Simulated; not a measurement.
**AlGaHCl (triplet): correlated methods under varied settings**

Aim: run AlGaHCl (triplet) at one geometry under a spread of methods and options, and see what each costs and gives.

Program: an electronic-structure code, Gaussian basis. Level of theory: the settings change from run to run. These are calculated values, not measurements.

13 further runs of the same task are left out: 9 that didn't finish, 4 set aside as unsound or not needed.

## 1. What is computed

The geometry is a PBE0/def2-TZVP stationary point (not a proven minimum) of the parent state, kept for this charge and spin. No spin-orbit coupling is included. The filled d shell of Ga may be among the frozen orbitals whatever the setting's name suggests; the logs give the count.

4 atoms, charge 0, spin multiplicity 3.

Atoms are counted from 1 here; the program's logs count them from 0.

Bond lengths: Al1–Ga2 2.682 Å, Al1–H4 1.771 Å, Ga2–Cl3 2.187 Å. Angles: Ga2–Al1–H4 50.2°, Al1–Ga2–Cl3 147.6°.

## 2. HF/cc-pVDZ

Input file in.yaml:

```yaml
crystal:
  periodic: [false, false, false]
  atoms:
    - {symbol: Al, position_ang: [0.000000, 0.326130, 2.618171]}
    - {symbol: Ga, position_ang: [0.000000, -0.327997, 0.017077]}
    - {symbol: Cl, position_ang: [0.000000, 0.357921, -2.059892]}
    - {symbol: H, position_ang: [0.000000, 1.369208, 1.186968]}
basis:
  gaussian: {orbitals: cc-pVDZ}
magnetization: {spin_polarized: false, initial_magnetization: 2}
hamiltonian: {xc: hf}
output: {orbitals: {seedname: orbitals}}
```

Run with:

```bash
$ dft run in.yaml --threads 1 --pin off --events-out ev --progress --plain --max-ram 2393MiB
```

Output:

```text
Functional definition: HF
  name "HF"
  cite "Fock, Z. Phys. 61, 126 (1930) doi:10.1007/BF01340294"
  parent pbe
  exchange = exact_x
  correlation = 0
742 factors; integrals over basis functions are off by at most 1.2e-3 eV
mean field evaluation 1: about -71433.0604 eV, gradient 1.4e1 eV
mean field evaluation 2: about -71433.0669 eV, gradient 1.4e1 eV
mean field evaluation 4: about -71434.3307 eV, gradient 1.8e0 eV
mean field evaluation 8: about -71434.1647 eV, gradient 2.3e0 eV
mean field evaluation 16: about -71435.1739 eV, gradient 1.7e-5 eV
mean field evaluation 32: about -71432.5780 eV, gradient 8.1e0 eV
mean field evaluation 64: about -71434.2022 eV, gradient 1.2e0 eV
mean field -71435.17394750 eV, -2625.1942220708 hartree, gradient 1.7e-5 eV, S^2 2.000000; 3 other end points of the search recorded, 0 dependent functions left out
reference -71435.17394750 eV, -2625.1942220708 hartree; 32, 30 occupied and 36, 38 virtual orbitals, 742 factors
Total energy: -71435.17394750 eV, -2625.1942220708 hartree
```

Run time: 3.5 s. Hardware: 1 thread of Arm Neoverse V1, shared host.

## 3. BCCD(T)/STO-3G

Edit in.yaml of step 2 so:

```diff
@@ -8,5 +8,5 @@
 basis:
-  gaussian: {orbitals: cc-pVDZ}
+  gaussian: {orbitals: STO-3G}
 magnetization: {spin_polarized: false, initial_magnetization: 2}
-hamiltonian: {xc: hf}
-output: {orbitals: {seedname: orbitals}}
+hamiltonian: {xc: {name: B3LYP}, pseudopotentials: {relativity: scalar}}
+correlation: {method: bccd_t, electrons: outside_noble_gas}
```

Same command.

Output, shortened:

```text
Functional definition: B3LYP
  name "B3LYP"
  cite "Stephens, Devlin, Chabalowski & Frisch, J. Phys. Chem. 98, 11623 (1994) doi:10.1021/j100096a001"
  cite "Becke, Phys. Rev. A 38, 3098 (1988) doi:10.1103/PhysRevA.38.3098"
  cite "Lee, Yang & Parr, Phys. Rev. B 37, 785 (1988) doi:10.1103/PhysRevB.37.785"
  cite "Vosko, Wilk & Nusair, Can. J. Phys. 58, 1200 (1980) doi:10.1139/p80-159"
[...]
378 factors; integrals over basis functions are off by at most 9.8e-5 eV
[...]
mean field -71119.71812234 eV, -2613.6014343197 hartree, gradient 2.7e-6 eV, S^2 2.000000; 8 other end points of the search recorded, 0 dependent functions left out
[...]
24 core orbitals not correlated, not the lowest: weight in the atoms' cores, before any rotation towards them, 0.076 or more for the frozen orbitals, at most 0.286 for the correlated occupied ones
reference -71055.34760185 eV, -2611.2358613236 hartree; 8, 6 occupied and 5, 7 virtual orbitals, 378 factors
second order -1.34865224 eV of doubles, -0.23327758 eV of singles
cycle   1  -1.89667902 eV  change   -3.2e-1 eV  update   7.3e-2
[...]
cycle  11  -2.12514756 eV  change   -3.5e-6 eV  update   1.7e-5
perturbative correction -0.03653393 eV, -0.0013425972 hartree
Total energy: -71057.50928334 eV, -2611.3153016531 hartree
Relativity: scalar
```

It took 19 s on 1 thread of Arm Neoverse V1, shared host.

From the report: correlation -2.1617 eV; largest double amplitude 0.08.

## 4. HF/cc-pVDZ

Edit in.yaml of step 3 so:

```diff
@@ -8,5 +8,6 @@
 basis:
-  gaussian: {orbitals: STO-3G}
+  gaussian: {orbitals: cc-pVDZ, point_charges: [{charge: -0.50, position_ang: [4.452, -0.762, -0.757]}]}
 magnetization: {spin_polarized: false, initial_magnetization: 2}
-hamiltonian: {xc: {name: B3LYP}, pseudopotentials: {relativity: scalar}}
-correlation: {method: bccd_t, electrons: outside_noble_gas}
+hamiltonian: {xc: hf}
+scf: {lower_state_search: light}
+output: {forces: true, orbitals: {seedname: orbitals}}
```

Launched as before.

Output, shortened:

```text
Functional definition: HF
  name "HF"
  cite "Fock, Z. Phys. 61, 126 (1930) doi:10.1007/BF01340294"
  parent pbe
[...]
742 factors; integrals over basis functions are off by at most 1.2e-3 eV
[...]
mean field -71435.22460810 eV, -2625.1960838132 hartree, gradient 5.5e-5 eV, S^2 2.000000; 4 other end points of the search recorded, 0 dependent functions left out
[...]
reference -71435.22460810 eV, -2625.1960838132 hartree; 32, 30 occupied and 36, 38 virtual orbitals, 742 factors
Total energy: -71435.22460810 eV, -2625.1960838132 hartree
Atom 0 at     0.000000     0.326130     2.618171 Å, force    -0.037881     0.452061    -2.025557 eV/Å
Atom 1 at     0.000000    -0.327997     0.017077 Å, force     0.147289    -0.821774     0.589927 eV/Å
Atom 2 at     0.000000     0.357921    -2.059892 Å, force    -0.078119     0.170582    -0.013165 eV/Å
Atom 3 at     0.000000     1.369208     1.186968 Å, force     0.022158     0.203076     1.419367 eV/Å
Dipole moment:     0.151542    -0.175645     0.535706 e Å
```

Run time: 4.8 s. Hardware: 1 thread of Arm Neoverse V1, shared host.

## 5. CISD/6-31G*

Input file in.yaml:

```yaml
crystal:
  periodic: [false, false, false]
  atoms:
    - {symbol: Al, position_ang: [0.000000, 0.326130, 2.618171]}
    - {symbol: Ga, position_ang: [0.000000, -0.327997, 0.017077]}
    - {symbol: Cl, position_ang: [0.000000, 0.357921, -2.059892]}
    - {symbol: H, position_ang: [0.000000, 1.369208, 1.186968]}
basis:
  gaussian: {orbitals: "6-31G*"}
magnetization: {spin_polarized: false, initial_magnetization: 2}
correlation: {active_space: {ras: {orbitals: [6, 2, 43], electrons: 14, max_holes: 2, max_particles: 2}, fixed_orbitals: true}}
```

Launched as before.

Output:

```text
Functional definition: HF
  name "HF"
  cite "Fock, Z. Phys. 61, 126 (1930) doi:10.1007/BF01340294"
  parent pbe
  exchange = exact_x
  correlation = 0
672 factors; integrals over basis functions are off by at most 7.1e-4 eV
mean field evaluation 1: about -71425.0846 eV, gradient 1.5e1 eV
mean field evaluation 2: about -71425.1149 eV, gradient 1.5e1 eV
mean field evaluation 4: about -71426.4991 eV, gradient 2.1e0 eV
mean field evaluation 8: about -71426.4223 eV, gradient 2.2e0 eV
mean field evaluation 16: about -71427.3589 eV, gradient 2.0e-4 eV
mean field evaluation 32: about -71426.6600 eV, gradient 2.8e0 eV
mean field -71427.35893463 eV, -2624.9070256448 hartree, gradient 2.2e-6 eV, S^2 2.000000; 6 other end points of the search recorded, 0 dependent functions left out
reference -71427.35893463 eV, -2624.9070256448 hartree; 32, 30 occupied and 43, 45 virtual orbitals, 672 factors
state -71433.34366994 eV, -2625.1269606109 hartree
Total energy: -71433.34366994 eV, -2625.1269606109 hartree
```

Wall time 19 s (1 thread of Arm Neoverse V1, shared host).

From the report: 291,530 determinants.

## 6. CCSD on UHF/6-31G

Input file in.yaml:

```yaml
crystal:
  periodic: [false, false, false]
  atoms:
    - {symbol: Al, position_ang: [0.000000, 0.326130, 2.618171]}
    - {symbol: Ga, position_ang: [0.000000, -0.327997, 0.017077]}
    - {symbol: Cl, position_ang: [0.000000, 0.357921, -2.059892]}
    - {symbol: H, position_ang: [0.000000, 1.369208, 1.186968]}
basis:
  gaussian: {orbitals: 6-31G, fitting: {mean_field: def2-universal-jkfit}}
magnetization: {spin_polarized: true, initial_magnetization: 2}
correlation: {method: ccsd, electrons: valence}
scf: {lower_state_search: light}
```

The command is unchanged.

Output, shortened:

```text
Functional definition: HF
  name "HF"
  cite "Fock, Z. Phys. 61, 126 (1930) doi:10.1007/BF01340294"
  parent pbe
[...]
540 factors; integrals over basis functions are off by at most 9.7e-2 eV
[...]
mean field -71425.35462883 eV, -2624.8333687653 hartree, gradient 1.4e-6 eV, S^2 2.058658; 13 other end points of the search recorded, 0 dependent functions left out
determinant -71425.35462883 eV, -2624.8333687653 hartree, with singles and doubles -71432.76442973 eV, -2625.1056739259 hartree
determinant -71424.77934056 eV, -2624.8122273112 hartree, with singles and doubles -71432.38749869 eV, -2625.0918219657 hartree
determinant -71424.75788922 eV, -2624.8114389892 hartree, with singles and doubles -71432.47850749 eV, -2625.0951664772 hartree
determinant -71424.54894785 eV, -2624.8037605352 hartree, with singles and doubles -71432.39379075 eV, -2625.0920531946 hartree
[...]
determinant -71425.35462883 eV, -2624.8333687653 hartree, with singles and doubles -71432.76633982 eV, -2625.1057441203 hartree
determinant -71424.77934056 eV, -2624.8122273112 hartree, with singles and doubles -71432.56906016 eV, -2625.0984942266 hartree
determinant -71424.75788922 eV, -2624.8114389892 hartree, with singles and doubles -71432.67473160 eV, -2625.1023775803 hartree
determinant -71424.54894785 eV, -2624.8037605352 hartree, with singles and doubles -71432.31152759 eV, -2625.0890300790 hartree
19 core orbitals not correlated: weight in the atoms' cores, before any rotation towards them, 1.000 or more for the frozen orbitals, at most 0.000 for the correlated occupied ones
reference -71425.35462883 eV, -2624.8333687653 hartree; 13, 11 occupied and 25, 27 virtual orbitals, 540 factors
second order -7.16438928 eV of doubles, -0.00000000 eV of singles
cycle   1  -7.41171361 eV  change   -2.6e-6 eV  update   2.6e-6
Total energy: -71432.76634245 eV, -2625.1057442168 hartree
```

It took 35 s on 1 thread of Arm Neoverse V1, shared host.

From the report: ⟨S²⟩ of the determinant 2.059 (pure triplet: 2.00); correlation -7.4117 eV; T1 0.023; largest double amplitude 0.07.

## 7. MP2 on ROHF/cc-pVDZ

Input file in.yaml:

```yaml
crystal:
  periodic: [false, false, false]
  atoms:
    - {symbol: Al, position_ang: [0.000000, 0.326130, 2.618171]}
    - {symbol: Ga, position_ang: [0.000000, -0.327997, 0.017077]}
    - {symbol: Cl, position_ang: [0.000000, 0.357921, -2.059892]}
    - {symbol: H, position_ang: [0.000000, 1.369208, 1.186968]}
basis:
  gaussian: {orbitals: cc-pVDZ}
magnetization: {spin_polarized: false, initial_magnetization: 2}
correlation: {method: mp2, electrons: valence}
scf: {lower_state_search: off}
output: {forces: true}
```

Launched as before.

Output, shortened:

```text
Functional definition: HF
  name "HF"
  cite "Fock, Z. Phys. 61, 126 (1930) doi:10.1007/BF01340294"
  parent pbe
[...]
742 factors; integrals over basis functions are off by at most 1.2e-3 eV
[...]
mean field -71435.17394750 eV, -2625.1942220708 hartree, gradient 2.1e-6 eV, S^2 2.000000; 0 other end points of the search recorded, 0 dependent functions left out
19 core orbitals not correlated: weight in the atoms' cores, before any rotation towards them, 1.000 or more for the frozen orbitals, at most 0.000 for the correlated occupied ones
reference -71435.17394750 eV, -2625.1942220708 hartree; 13, 11 occupied and 36, 38 virtual orbitals, 742 factors
second order -6.62834502 eV of doubles, -0.02416297 eV of singles
[...]
Total energy: -71441.82645550 eV, -2625.4386972305 hartree
Atom 0 at     0.000000     0.326130     2.618171 Å, force     0.000000     0.346301    -2.327297 eV/Å
Atom 1 at     0.000000    -0.327997     0.017077 Å, force    -0.000000    -0.562180     0.889094 eV/Å
Atom 2 at     0.000000     0.357921    -2.059892 Å, force     0.000000     0.101775     0.094639 eV/Å
Atom 3 at     0.000000     1.369208     1.186968 Å, force    -0.000000     0.114105     1.343563 eV/Å
Dipole moment:    -0.000000    -0.102973     0.597775 e Å
Checks for a lower state left out: starts, cluster_reference, orbital_swaps, neighbouring_geometries, increment
```

It took 3.7 s on 1 thread of Arm Neoverse V1, shared host.

## 8. CCSD(T) on ROHF/cc-pVDZ

Edit in.yaml of step 7 so:

```diff
@@ -10,4 +10,2 @@
 magnetization: {spin_polarized: false, initial_magnetization: 2}
-correlation: {method: mp2, electrons: valence}
-scf: {lower_state_search: off}
-output: {forces: true}
+correlation: {method: ccsd_t, electrons: valence}
```

Same command.

Output, shortened:

```text
Functional definition: HF
  name "HF"
  cite "Fock, Z. Phys. 61, 126 (1930) doi:10.1007/BF01340294"
  parent pbe
[...]
742 factors; integrals over basis functions are off by at most 1.2e-3 eV
[...]
mean field -71435.17394750 eV, -2625.1942220708 hartree, gradient 2.1e-6 eV, S^2 2.000000; 11 other end points of the search recorded, 0 dependent functions left out
[...]
determinant -71435.17394750 eV, -2625.1942220708 hartree, with singles and doubles -71442.79316797 eV, -2625.4742232585 hartree
determinant -71434.70176046 eV, -2625.1768695168 hartree, with singles and doubles -71442.53612457 eV, -2625.4647770879 hartree
determinant -71434.39384976 eV, -2625.1655540075 hartree, with singles and doubles -71442.56888789 eV, -2625.4659811174 hartree
determinant -71433.88474356 eV, -2625.1468446998 hartree, with singles and doubles -71441.50834164 eV, -2625.4270067617 hartree
[...]
determinant -71431.81405054 eV, -2625.0707481349 hartree, with singles and doubles -71439.99721398 eV, -2625.3714738443 hartree
determinant -71435.17394750 eV, -2625.1942220708 hartree, with singles and doubles -71442.79625019 eV, -2625.4743365278 hartree
determinant -71434.70176046 eV, -2625.1768695168 hartree, with singles and doubles -71442.54476951 eV, -2625.4650947834 hartree
determinant -71434.39384976 eV, -2625.1655540075 hartree, with singles and doubles -71442.76686995 eV, -2625.4732568241 hartree
19 core orbitals not correlated: weight in the atoms' cores, before any rotation towards them, 1.000 or more for the frozen orbitals, at most 0.000 for the correlated occupied ones
reference -71435.17394750 eV, -2625.1942220708 hartree; 13, 11 occupied and 36, 38 virtual orbitals, 742 factors
second order -6.62834502 eV of doubles, -0.02416297 eV of singles
cycle   1  -7.62229902 eV  change    3.7e-6 eV  update   3.5e-6
perturbative correction -0.26863364 eV, -0.0098721040 hartree
Total energy: -71443.06488016 eV, -2625.4842084971 hartree
```

It took 63 s on 1 thread of Arm Neoverse V1, shared host; peak memory 0.26 GiB.

From the report: correlation -7.8909 eV; T1 0.026; largest double amplitude 0.07.

## 9. BCCD on UHF/cc-pVDZ

Edit in.yaml of step 8 so:

```diff
@@ -9,3 +9,4 @@
   gaussian: {orbitals: cc-pVDZ}
-magnetization: {spin_polarized: false, initial_magnetization: 2}
-correlation: {method: ccsd_t, electrons: valence}
+magnetization: {spin_polarized: true, initial_magnetization: 2}
+correlation: {method: bccd, electrons: outside_noble_gas}
+output: {forces: true}
```

Same command.

Output, shortened:

```text
Functional definition: HF
  name "HF"
  cite "Fock, Z. Phys. 61, 126 (1930) doi:10.1007/BF01340294"
  parent pbe
[...]
742 factors; integrals over basis functions are off by at most 1.2e-3 eV
[...]
mean field -71435.23761625 eV, -2625.1965618540 hartree, gradient 2.5e-6 eV, S^2 2.053001; 22 other end points of the search recorded, 0 dependent functions left out
determinant -71435.23761625 eV, -2625.1965618540 hartree, with singles and doubles -71442.28139970 eV, -2625.4554161212 hartree
determinant -71434.78666471 eV, -2625.1799896908 hartree, with singles and doubles -71442.05472216 eV, -2625.4470858756 hartree
determinant -71434.73091300 eV, -2625.1779408529 hartree, with singles and doubles -71442.07950024 eV, -2625.4479964532 hartree
determinant -71434.59342218 eV, -2625.1728881586 hartree, with singles and doubles -71442.01503623 eV, -2625.4456274444 hartree
[...]
24 core orbitals not correlated: weight in the atoms' cores, before any rotation towards them, 0.990 or more for the frozen orbitals, at most 0.017 for the correlated occupied ones
reference -71435.23761625 eV, -2625.1965618540 hartree; 8, 6 occupied and 36, 38 virtual orbitals, 742 factors
second order -6.09130389 eV of doubles, -0.00000000 eV of singles
cycle   1  -7.03694581 eV  change    1.0e-2 eV  update   1.1e-2
[...]
cycle  20  -7.03227834 eV  change    4.6e-8 eV  update   2.9e-7
[...]
Total energy: -71442.26989459 eV, -2625.4549933165 hartree
Atom 0 at     0.000000     0.326130     2.618171 Å, force     0.000000     0.357640    -2.067807 eV/Å
Atom 1 at     0.000000    -0.327997     0.017077 Å, force    -0.000000    -0.731525     0.825603 eV/Å
Atom 2 at     0.000000     0.357921    -2.059892 Å, force     0.000000     0.169971    -0.059451 eV/Å
Atom 3 at     0.000000     1.369208     1.186968 Å, force     0.000000     0.203915     1.301655 eV/Å
Dipole moment:     0.000000    -0.103451     0.599873 e Å
```

Run time: 64 s. Hardware: 1 thread of Arm Neoverse V1, shared host; peak memory 0.28 GiB.

From the report: ⟨S²⟩ of the determinant 2.053 (pure triplet: 2.00); correlation -7.0323 eV; largest double amplitude 0.08.

## 10. CCSD(T) on ROHF/cc-pVDZ

Edit in.yaml of step 9 so:

```diff
@@ -9,4 +9,4 @@
   gaussian: {orbitals: cc-pVDZ}
-magnetization: {spin_polarized: true, initial_magnetization: 2}
-correlation: {method: bccd, electrons: outside_noble_gas}
-output: {forces: true}
+magnetization: {spin_polarized: false, initial_magnetization: 2}
+correlation: {method: ccsd_t, electrons: valence, diis_vectors: 4}
+scf: {lower_state_search: light}
```

Same command.

Output, shortened:

```text
Functional definition: HF
  name "HF"
  cite "Fock, Z. Phys. 61, 126 (1930) doi:10.1007/BF01340294"
  parent pbe
[...]
742 factors; integrals over basis functions are off by at most 1.2e-3 eV
[...]
mean field -71435.17394750 eV, -2625.1942220708 hartree, gradient 2.1e-6 eV, S^2 2.000000; 11 other end points of the search recorded, 0 dependent functions left out
[...]
determinant -71435.17394750 eV, -2625.1942220708 hartree, with singles and doubles -71442.79316797 eV, -2625.4742232585 hartree
determinant -71434.70176046 eV, -2625.1768695168 hartree, with singles and doubles -71442.53612457 eV, -2625.4647770879 hartree
determinant -71434.39384976 eV, -2625.1655540075 hartree, with singles and doubles -71442.56888789 eV, -2625.4659811174 hartree
determinant -71433.88474356 eV, -2625.1468446998 hartree, with singles and doubles -71441.50834164 eV, -2625.4270067617 hartree
[...]
determinant -71431.81405054 eV, -2625.0707481349 hartree, with singles and doubles -71439.99721398 eV, -2625.3714738443 hartree
determinant -71435.17394750 eV, -2625.1942220708 hartree, with singles and doubles -71442.79625019 eV, -2625.4743365278 hartree
determinant -71434.70176046 eV, -2625.1768695168 hartree, with singles and doubles -71442.54476951 eV, -2625.4650947834 hartree
determinant -71434.39384976 eV, -2625.1655540075 hartree, with singles and doubles -71442.76686995 eV, -2625.4732568241 hartree
19 core orbitals not correlated: weight in the atoms' cores, before any rotation towards them, 1.000 or more for the frozen orbitals, at most 0.000 for the correlated occupied ones
reference -71435.17394750 eV, -2625.1942220708 hartree; 13, 11 occupied and 36, 38 virtual orbitals, 742 factors
second order -6.62834502 eV of doubles, -0.02416297 eV of singles
cycle   1  -7.62229902 eV  change    3.7e-6 eV  update   3.5e-6
perturbative correction -0.26863364 eV, -0.0098721040 hartree
Total energy: -71443.06488016 eV, -2625.4842084971 hartree
```

Wall time 63 s (1 thread of Arm Neoverse V1, shared host); peak memory 0.26 GiB.

From the report: correlation -7.8909 eV; T1 0.026; largest double amplitude 0.07.

## 11. All runs side by side

Where basis and cores are those of an earlier UCCSDT(Q)/cc-pVDZ run (-71442.5792 eV), and the state is the same kind, the miss against it is given.

```csv
level,correlated,functions,energy (eV),from UCCSDT(Q) (meV),time
HF/cc-pVDZ,,68,-71435.1739,7405.2,3.5 s
"BCCD(T)/STO-3G (on B3LYP orbitals, relativity set)",outside noble gas,37,-71057.5093,,19 s
HF/cc-pVDZ (beside a point charge),,68,-71435.2246,,4.8 s
CISD/6-31G*,outside noble gas,75,-71433.3437,,19 s
CCSD on UHF/6-31G,valence,57,-71432.7663,,35 s
MP2 on ROHF/cc-pVDZ,valence,68,-71441.8265,,3.7 s
CCSD(T) on ROHF/cc-pVDZ,valence,68,-71443.0649,,63 s
BCCD on UHF/cc-pVDZ,outside noble gas,68,-71442.2699,309.3,64 s
CCSD(T) on ROHF/cc-pVDZ,valence,68,-71443.0649,,63 s
```

## 12. Results

| quantity | value |
| --- | --- |
| runs | 9 |
| quickest | HF/cc-pVDZ, 3.5 s |
| slowest | BCCD on UHF/cc-pVDZ, 64 s |

What this shows: Total energies in different bases, with other cores or another treatment of relativity can't be set against each other. BCCD on UHF/cc-pVDZ took 18 times as long as HF/cc-pVDZ; the jobs differ in more than the method. Hartree-Fock, CASSCF and CASCI lack dynamic correlation by design.
